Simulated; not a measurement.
# YPt3: further runs on the relaxed cell, part 2 of 2

The task, for YPt3: compute bands, density of states and charges, compare with the cell as listed and fit an equation of state.

DFT PBEsol, scalar-relativistic, plane waves, PAW. The steps go on from the part before.

## (7) Point at V/V0 = 1.06

input.yaml

```yaml
crystal:
  lattice:
    - [4.1415378007, 0.0, 0.0]
    - [0.0, 4.1415378007, 0.0]
    - [0.0, 0.0, 4.1415378007]
  atoms:
    - { symbol: "Y", position: [0.0, 0.0, 0.0] }
    - { symbol: Pt, position: [0.0, 0.5, 0.5] }
    - { symbol: Pt, position: [0.5, 0.0, 0.5] }
    - { symbol: Pt, position: [0.5, 0.5, 0.0] }
basis:
  ecutwfc: 420
kpoints:
  mp_grid: { grid: [10, 10, 10] }
hamiltonian:
  xc: pbesol
scf:
  occupations: { method: gaussian, width: 0.1 }
output:
  forces: true
  stress: true
  eigenvalues: true
  write_density: true
  write_potential: true
  elf: true
  volumetric_format: npy
```

Started as:

```sh
$ dft run input.yaml --threads 1 --pin off --max-ram 2560MiB --backend cpu --events-out ev --progress --plain --runs-dir out
```

Output:

```text
Warning: RAYON_NUM_THREADS=1 ignored (pool sized by the plan → 1); use --threads N
Engine: dft, aarch64-unknown-linux-gnu
Pseudopotentials: kind: paw
Pseudopotential: Y, paw, valence charge 11, recommended cutoff 420 eV (normal), Y.paw
Pseudopotential: Pt, paw, valence charge 18, recommended cutoff 420 eV (normal), Pt.paw
Functional definition: PBEsol
  exchange = pbesol_x
  correlation = pbesol_c
Crystal: 4 atoms, lattice volume = 71.037 Å³
Basis set: ecut = 420 eV, 1357 PW (Γ), exchange–correlation on 60×60×60 points (8 copies of the dense FFT grid, shifted against one another)
Bands: 39, of which v1, the nominal top of the filled ones, is band 33 counted from 1 (32 counted from 0)
Symmetry: 48 space group operations
Space group: Pm-3m (ITA 221), of the structure as read, at distance tolerance 4.1e-5 Å
k-points: 56 of 1000
Non-local potential: Y, projectors of the file, l = 0: 3, l = 1: 2, l = 2: 2, l = 3: 1
Non-local potential: Pt, projectors of the file, l = 0: 3, l = 1: 2, l = 2: 2, l = 3: 1
PAW form: soft (Blöchl's): semilocal exchange-correlation on the pseudo side does not see the compensation charge
PAW frozen core: Y, regenerated for the run's functional, and the local potential with it (the file was generated under x = pbe(κ = 0.804, μ = 0.2195149727645171), c = pbe(β = 0.06672455060314922))
PAW frozen core: Pt, regenerated for the run's functional, and the local potential with it (the file was generated under x = pbe(κ = 0.804, μ = 0.2195149727645171), c = pbe(β = 0.06672455060314922))
PAW one-centre angular grid: Y, 590 points (default); XC on 64 Gauss nodes
PAW one-centre angular grid: Pt, 590 points (default); XC on 64 Gauss nodes
Initial density: superposition of atomic densities (neutral atoms: chi_scale 0, normalization atom), corrected by the library's trained network
Initial wavefunctions: pseudopotential atomic-orbital guess
Functional: x = pbesol(κ = 0.804, μ = 0.12345679012345678), c = pbesol(β = 0.046)
SCF iter   1: F=—  HF=-40950.381121 eV  |F-HF|=—  |Δ(HF+E_count)|=         —  Δρ=7.31e-3  dr2=5.04e-2  ethr=1.77e-3  ⟨swp⟩=5.3  Hψ=7121  notcnv=0
preconditioner: auto → Kerker (q_TF=auto, 2.688 Å⁻¹)  [metal: Δε(μ)=0.018 eV  Ē_g=9.271 eV  σ=0.100 eV  W_gap=0.10  n_scr=26 (ndim 8)  ℏωp=27.5 eV  f_vac=0.000  D(μ)=3.35/eV (n_scr^D=26)]
SCF iter   2: F=—  HF=-40950.376661 eV  |F-HF|=—  |Δ(HF+E_count)|=   4.46e-3  Δρ=3.52e-3  dr2=1.27e-2  ethr=7.76e-5  ⟨swp⟩=1.8  Hψ=3038  notcnv=0
SCF iter   3: F=—  HF=-40950.374544 eV  |F-HF|=—  |Δ(HF+E_count)|=   2.12e-3  Δρ=6.34e-4  dr2=4.14e-4  ethr=1.96e-5  ⟨swp⟩=2.1  Hψ=2645  notcnv=0
SCF iter   4: F=—  HF=-40950.374467 eV  |F-HF|=—  |Δ(HF+E_count)|=   7.68e-5  Δρ=1.50e-4  dr2=4.36e-5  ethr=6.36e-7  ⟨swp⟩=2.2  Hψ=2969  notcnv=0
SCF iter   5: F=—  HF=-40950.374458 eV  |F-HF|=—  |Δ(HF+E_count)|=   9.57e-6  Δρ=4.25e-5  dr2=9.40e-7  ethr=6.71e-8  ⟨swp⟩=2.0  Hψ=2905  notcnv=0
SCF iter   6: F=-40950.374457 eV  HF=-40950.374458 eV  |F-HF|=3.80e-8  |Δ(HF+E_count)|=   2.05e-7  Δρ=9.59e-6  dr2=6.80e-8  ethr=1.54e-10  ⟨swp⟩=11.0  Hψ=13878  notcnv=0
SCF 1 converged in 6 iterations: F = -40950.374457 eV  dr2 = 6.80e-8
SCF converged after 6 iterations
Free energy (F): -40950.374457 eV
Harris-Foulkes:  -40950.374458 eV  (|F-HF|=3.80e-8)
Internal energy: -40950.357324 eV  (E = F + TS)
E sigma→0 (E₀):  -40950.365891 eV
Entropy (-TS):   -0.017134 eV (-4.283 meV/atom)
Fermi energy:    18.497459 eV
--- Per-component energies (eV) ---
  E_band       = -628.769798
  E_kinetic    = 2219.858648
  E_local      = -5710.795327  (includes V_loc(G=0)·N_el)
  E_nonlocal   = 660.109729
  E_hartree    = 2119.092941
  E_xc         = -953.829236
  E_vxc        = -1106.804062  (∫ρ·V_xc dr)
  E_paw        = -30722.894049  (= ΣΔE_a)
  E_vpaw       = -929.305329  (= ΣTr[D̂ρ^β])
  E_aug_tail   = 0.000548  (compensation charges beyond the density's cutoff)
  E_ewald      = -8562.910295
  E_core_change = 1.009716  (= ΣΔE_core)
  E_smearing   = -0.017134  (= −TS)
  E_closure    = 0.000000  (closes the sum)
  Σ components = -40950.374457   (vs F -40950.374457, Δ=0.00e0)
--- Forces (eV/Å), atoms counted from 1 ---
  atom   1  Y     -0.00000000    -0.00000000    -0.00000000
  atom   2  Pt     0.00000000    -0.00000000     0.00000000
  atom   3  Pt     0.00000000    -0.00000000     0.00000000
  atom   4  Pt     0.00000000    -0.00000000    -0.00000000
  max |Σ_I F_I| component: 2.15e-28 eV/Å
--- Stress (GPa, compression-positive) ---
       -9.844119       0.000000      -0.000000
        0.000000      -9.844119       0.000000
        0.000000       0.000000      -9.844119
  P = ⅓ Tr σ = -9.8441 GPa (-98.441 kbar)
--- Band table (eV; the first three rows and the last of 56) ---
  k-point 0: bands = ["-79.4081", "-79.3935", "-79.3935", "-33.6698", "-33.6698", "-33.6698", "-33.5607", "-33.5607", "-33.5607", "-33.4961", "-33.4961", "-33.4961", "-22.7523", "-2.8607", "-2.8607", "-2.8607", "10.4890", "13.1475", "13.1475", "13.3516", "13.5969", "13.5969", "13.5969", "16.0975", "16.0975", "16.0975", "17.5935", "17.5935", "18.4113", "18.8424", "18.8424", "18.8424", "21.2877", "21.2877", "21.2877", "22.3450", "22.3450", "24.9667", "24.9667"]
  k-point 1: bands = ["-79.4077", "-79.3938", "-79.3935", "-33.6674", "-33.6674", "-33.6658", "-33.5614", "-33.5614", "-33.5609", "-33.5005", "-33.4979", "-33.4979", "-22.7514", "-2.8759", "-2.8626", "-2.8626", "10.6154", "13.2117", "13.2430", "13.4217", "13.6383", "13.6710", "13.6710", "16.0345", "16.1395", "16.1395", "17.5125", "17.5998", "18.3207", "18.5041", "18.5041", "18.8427", "20.3636", "21.4466", "21.4466", "22.3135", "22.8528", "24.9020", "24.9020"]
  k-point 2: bands = ["-79.4068", "-79.3947", "-79.3935", "-33.6607", "-33.6607", "-33.6541", "-33.5634", "-33.5634", "-33.5613", "-33.5135", "-33.5026", "-33.5026", "-22.7489", "-2.9153", "-2.8675", "-2.8675", "10.9828", "13.3728", "13.5191", "13.6243", "13.7574", "13.8906", "13.8906", "15.8592", "16.2494", "16.2494", "17.2819", "17.6016", "17.7926", "17.7926", "18.0637", "18.8433", "18.9556", "21.5166", "21.5166", "22.2179", "23.1543", "24.8582", "25.0698"]
  k-point 55: bands = ["-79.3983", "-79.3983", "-79.3983", "-33.7260", "-33.6488", "-33.6488", "-33.6488", "-33.5089", "-33.5089", "-33.5000", "-33.5000", "-33.5000", "-22.7408", "-2.9309", "-2.9309", "-2.9309", "12.7904", "12.7904", "12.7904", "13.7295", "15.3777", "15.3777", "15.3777", "16.1165", "16.1165", "16.1165", "16.5701", "16.5701", "18.4117", "18.4727", "18.4727", "18.4727", "19.7672", "19.7672", "19.7672", "21.0339", "21.0339", "21.0339", "24.4138"]
```

It took 11 s on 1 thread of Arm Neoverse V1, shared host; peak memory 0.4 GiB.

Density in a lattice plane of the grid's cell (edges 4.14 and 4.14 Å, at 0.000 of the third edge), which holds Y and Pt.

Ten even steps from ' ' (0.11 e/Å³) to '@' (11.62 e/Å³):
```
::--::::..                              ..::::--
--::::....                              ....::::
::......                                  ......
                                                
                                                
                    ..........                  
                  ..::--==--::..                
                ..--++**##**++--..              
              ..::++##%%@@%%##++::..            
              ..--++##@@@@@@##++--..            
              ..::++##%%@@%%##++::..            
                ..--++**##**++--..              
                  ..::--==--::..                
                    ..........                  
                                                
                                                
::......                                  ......
--::::....                              ....::::
::--::::..                              ..::::--
::::--::..                              ..::--::
```
Columns run along the first of these edges and rows up along the second, over one cell in 24 and 20 even steps from the bottom left corner. Atoms in the plane (fractional): Y at (0.00, 0.00), Pt at (0.50, 0.50).

ELF in the same plane.

Ten even steps from ' ' (0.07) to '@' (0.84):
```
++##@@@@@@##--      ..........      --##@@@@@@##
@@@@@@@@%%++::    ......::......    ::++%%@@@@@@
@@@@@@%%**--    ..::::::::::::::..    --**%%@@@@
%%%%##++::..  ..::::--::::::--::::..  ..::++##%%
----::..    ..::------------------::..    ..::--
          ..::--======++++++======--::..        
      ....::--====++**********++====--::....    
    ....::----==++**##########**++==----::....  
......::::----==**##############**==----::::....
......::::----==**##############**==----::::....
......::::----==**##############**==----::::....
    ....::----==++**##########**++==----::....  
      ....::--====++**********++====--::....    
          ..::--======++++++======--::..        
----::..    ..::------------------::..    ..::--
%%%%##++::..  ..::::--::::::--::::..  ..::++##%%
@@@@@@%%**--    ..::::::::::::::..    --**%%@@@@
@@@@@@@@%%++::    ......::......    ::++%%@@@@@@
++##@@@@@@##--      ..........      --##@@@@@@##
--++%%@@@@##--        ......        --##@@@@%%++
```
Columns run along the first of these edges and rows up along the second, over one cell in 24 and 20 even steps from the bottom left corner. Atoms in the plane (fractional): Y at (0.00, 0.00), Pt at (0.50, 0.50).

Both are smooth fields of the valence electrons: close to the nuclei they are not physical.

## (8) Point at V/V0 = 0.91

input.yaml: that of step 7 with these lines changed.

```diff
@@ -2,5 +2,5 @@
   lattice:
-    - [4.1415378007, 0.0, 0.0]
-    - [0.0, 4.1415378007, 0.0]
-    - [0.0, 0.0, 4.1415378007]
+    - [3.936166601, 0.0, 0.0]
+    - [0.0, 3.936166601, 0.0]
+    - [0.0, 0.0, 3.936166601]
   atoms:
@@ -22,5 +22 @@
   eigenvalues: true
-  write_density: true
-  write_potential: true
-  elf: true
-  volumetric_format: npy
```

Started as:

```sh
$ dft run input.yaml --threads 1 --pin off --max-ram 2560MiB --backend cpu --events-out ev --progress --plain --runs-dir out
```

Output, shortened:

```text
Warning: RAYON_NUM_THREADS=1 ignored (pool sized by the plan → 1); use --threads N
[...]
[... 4 set-up lines as earlier in the session ...]
[...]
Crystal: 4 atoms, lattice volume = 60.985 Å³
Basis set: ecut = 420 eV, 1213 PW (Γ), exchange–correlation on 54×54×54 points (8 copies of the dense FFT grid, shifted against one another)
Bands: 39, of which v1, the nominal top of the filled ones, is band 33 counted from 1 (32 counted from 0)
[... 1 set-up line as earlier in the session ...]
Space group: Pm-3m (ITA 221), of the structure as read, at distance tolerance 3.9e-5 Å
k-points: 56 of 1000
[...]
SCF iter   1: F=—  HF=-40950.111549 eV  |F-HF|=—  |Δ(HF+E_count)|=         —  Δρ=8.06e-3  dr2=4.87e-2  ethr=1.77e-3  ⟨swp⟩=5.3  Hψ=7513  notcnv=0
[...]
SCF iter   6: F=-40950.102920 eV  HF=-40950.102920 eV  |F-HF|=2.83e-8  |Δ(HF+E_count)|=   2.57e-7  Δρ=1.03e-5  dr2=5.66e-8  ethr=1.54e-10  ⟨swp⟩=7.4  Hψ=8352  notcnv=0
[...]
SCF converged after 6 iterations
Free energy (F): -40950.102920 eV
[...]
E sigma→0 (E₀):  -40950.096559 eV
Entropy (-TS):   -0.012722 eV (-3.180 meV/atom)
Fermi energy:    22.465706 eV
[...]
--- Forces (eV/Å), atoms counted from 1 ---
  atom   1  Y      0.00000000     0.00000000     0.00000000
  atom   2  Pt     0.00000000     0.00000000     0.00000000
  atom   3  Pt    -0.00000000    -0.00000000    -0.00000000
  atom   4  Pt     0.00000000    -0.00000000    -0.00000000
[...]
--- Stress (GPa, compression-positive) ---
       23.514532       0.000000       0.000000
        0.000000      23.514532       0.000000
        0.000000       0.000000      23.514532
  P = ⅓ Tr σ = 23.5145 GPa (235.145 kbar)
--- Band table (eV; the first three rows and the last of 56) ---
[...]
```

Wall time 7.1 s (1 thread of Arm Neoverse V1, shared host); peak memory 0.38 GiB.

## (9) Volume × 1.10

input.yaml: that of step 8 with these lines changed.

```diff
@@ -2,5 +2,5 @@
   lattice:
-    - [3.936166601, 0.0, 0.0]
-    - [0.0, 3.936166601, 0.0]
-    - [0.0, 0.0, 3.936166601]
+    - [4.1929907363, 0.0, 0.0]
+    - [0.0, 4.1929907363, 0.0]
+    - [0.0, 0.0, 4.1929907363]
   atoms:
```

Started as:

```sh
$ dft run input.yaml --threads 1 --pin off --max-ram 2560MiB --backend cpu --events-out ev --progress --plain --runs-dir out
```

Output, shortened:

```text
[...]
SCF converged after 6 iterations
Free energy (F): -40950.167920 eV
[...]
E sigma→0 (E₀):  -40950.158825 eV
Entropy (-TS):   -0.018191 eV (-4.548 meV/atom)
Fermi energy:    17.634818 eV
[...]
--- Forces (eV/Å), atoms counted from 1 ---
  atom   1  Y     -0.00000000     0.00000000    -0.00000000
  atom   2  Pt     0.00000000    -0.00000000    -0.00000000
  atom   3  Pt     0.00000000    -0.00000000     0.00000000
  atom   4  Pt     0.00000000     0.00000000     0.00000000
[...]
--- Stress (GPa, compression-positive) ---
      -14.645149      -0.000000      -0.000000
        0.000000     -14.645149       0.000000
        0.000000       0.000000     -14.645149
  P = ⅓ Tr σ = -14.6451 GPa (-146.451 kbar)
--- Band table (eV; the first three rows and the last of 56) ---
[...]
```

Run time: 7.5 s. Hardware: 1 thread of Arm Neoverse V1, shared host; peak memory 0.4 GiB.

## (10) The cell scaled to 0.88 of its volume

input.yaml: that of step 9 with these lines changed.

```diff
@@ -2,5 +2,5 @@
   lattice:
-    - [4.1929907363, 0.0, 0.0]
-    - [0.0, 4.1929907363, 0.0]
-    - [0.0, 0.0, 4.1929907363]
+    - [3.8924277962, 0.0, 0.0]
+    - [0.0, 3.8924277962, 0.0]
+    - [0.0, 0.0, 3.8924277962]
   atoms:
@@ -22 +22,5 @@
   eigenvalues: true
+  write_density: true
+  write_potential: true
+  elf: true
+  volumetric_format: npy
```

Started as:

```sh
$ dft run input.yaml --threads 1 --pin off --max-ram 2560MiB --backend cpu --events-out ev --progress --plain --runs-dir out
```

Output, shortened:

```text
[...]
SCF converged after 6 iterations
Free energy (F): -40949.739950 eV
[...]
E sigma→0 (E₀):  -40949.733853 eV
Entropy (-TS):   -0.012194 eV (-3.049 meV/atom)
Fermi energy:    23.433767 eV
[...]
--- Forces (eV/Å), atoms counted from 1 ---
  atom   1  Y      0.00000000    -0.00000000    -0.00000000
  atom   2  Pt     0.00000000    -0.00000000    -0.00000000
  atom   3  Pt     0.00000000    -0.00000000     0.00000000
  atom   4  Pt     0.00000000     0.00000000    -0.00000000
[...]
--- Stress (GPa, compression-positive) ---
       34.674386      -0.000000       0.000000
       -0.000000      34.674386       0.000000
        0.000000      -0.000000      34.674386
  P = ⅓ Tr σ = 34.6744 GPa (346.744 kbar)
--- Band table (eV; the first three rows and the last of 56) ---
[...]
```

Wall time 9.4 s (1 thread of Arm Neoverse V1, shared host); peak memory 0.38 GiB.

Density in a lattice plane of the grid's cell (edges 3.89 and 3.89 Å, at 0.000 of the third edge), which holds Y and Pt.

Ten even steps from ' ' (0.16 e/Å³) to '@' (12.05 e/Å³):
```
::::::::..                              ..::::::
::::::....                              ....::::
::::....                                  ....::
....                                          ..
                                                
                    ..........                  
                ..::--======--::..              
              ..::==++**##**++==::..            
              ..--++##%%@@%%##++--..            
              ..--++%%@@@@@@%%++--..            
              ..--++##%%@@%%##++--..            
              ..::==++**##**++==::..            
                ..::--======--::..              
                    ..........                  
                                                
....                                          ..
::::....                                  ....::
::::::....                              ....::::
::::::::..                              ..::::::
::::::::..                              ..::::::
```
Columns run along the first of these edges and rows up along the second, over one cell in 24 and 20 even steps from the bottom left corner. Atoms in the plane (fractional): Y at (0.00, 0.00), Pt at (0.50, 0.50).

ELF in the same plane.

Ten even steps from ' ' (0.09) to '@' (0.85):
```
++**%%@@@@%%--        ......        --%%@@@@%%**
%%@@@@@@@@**::      ..::::::..      ::**@@@@@@@@
@@@@@@@@##--    ....::::::::::....    --##@@@@@@
@@%%##++--..  ..::::::::::::::::::..  ..--++##%%
====::..    ..::------------------::..    ..::==
          ..::--====++++++++++====--::..        
        ..::--==++******##******++==--::..      
    ....::----==**##############**==----::....  
......::::----++**##############**++----::::....
......::::::--++**##############**++--::::::....
......::::----++**##############**++----::::....
    ....::----==**##############**==----::....  
        ..::--==++******##******++==--::..      
          ..::--====++++++++++====--::..        
====::..    ..::------------------::..    ..::==
@@%%##++--..  ..::::::::::::::::::..  ..--++##%%
@@@@@@@@##--    ....::::::::::....    --##@@@@@@
%%@@@@@@@@**::      ..::::::..      ::**@@@@@@@@
++**%%@@@@%%--        ......        --%%@@@@%%**
--++##@@@@%%==..      ......      ..==%%@@@@##++
```
Columns run along the first of these edges and rows up along the second, over one cell in 24 and 20 even steps from the bottom left corner. Atoms in the plane (fractional): Y at (0.00, 0.00), Pt at (0.50, 0.50).

Both are smooth fields of the valence electrons: close to the nuclei they are not physical.

## (11) Fit of the equation of state

```
volume (Å³/atom)  energy above the lowest point (meV/atom)  pressure (GPa)  gap on the mesh (eV)
          14.744                                     191.0           34.67                  0.00
          15.246                                     100.4           23.51                  0.00
          15.749                                      41.7           14.22                  0.00
          16.251                                       9.7            6.46                  0.00
          16.754                                       0.0            0.00                  0.00
          17.257                                       8.8           -5.37                  0.00
          17.759                                      33.0           -9.84                  0.00
          18.429                                      84.8          -14.65                  0.00
```

## (12) Results

What follows sums up all 2 parts.

| quantity | value |
| --- | --- |
| gap | none (metal) |
| states at the Fermi level | 3.01 per eV per cell |
| Bader charges | Y +1.68, Pt -0.56 e |
| listed cell | 1.2 meV/atom above the relaxed cell, -2.0 GPa, gap none (metal) |
| equilibrium volume of the fit | 16.75 Å³/atom |
| bulk modulus | 196 GPa |
| its pressure derivative | 5.1 |

Bands cross the Fermi level: a metal at this level of theory. Of the projected weight within 0.25 eV of the Fermi level, the largest part is Pt 5d (81 %). Bader charges reach 1.7 e, so charge transfer in this metal is strong. The listed cell costs 1.2 meV/atom and carries a pressure of -2.0 GPa at this level. The fit puts the minimum at 16.75 Å³/atom with B = 196 GPa and B' = 5.1. Spin-orbit coupling is left out, which matters for the bands of Pt.
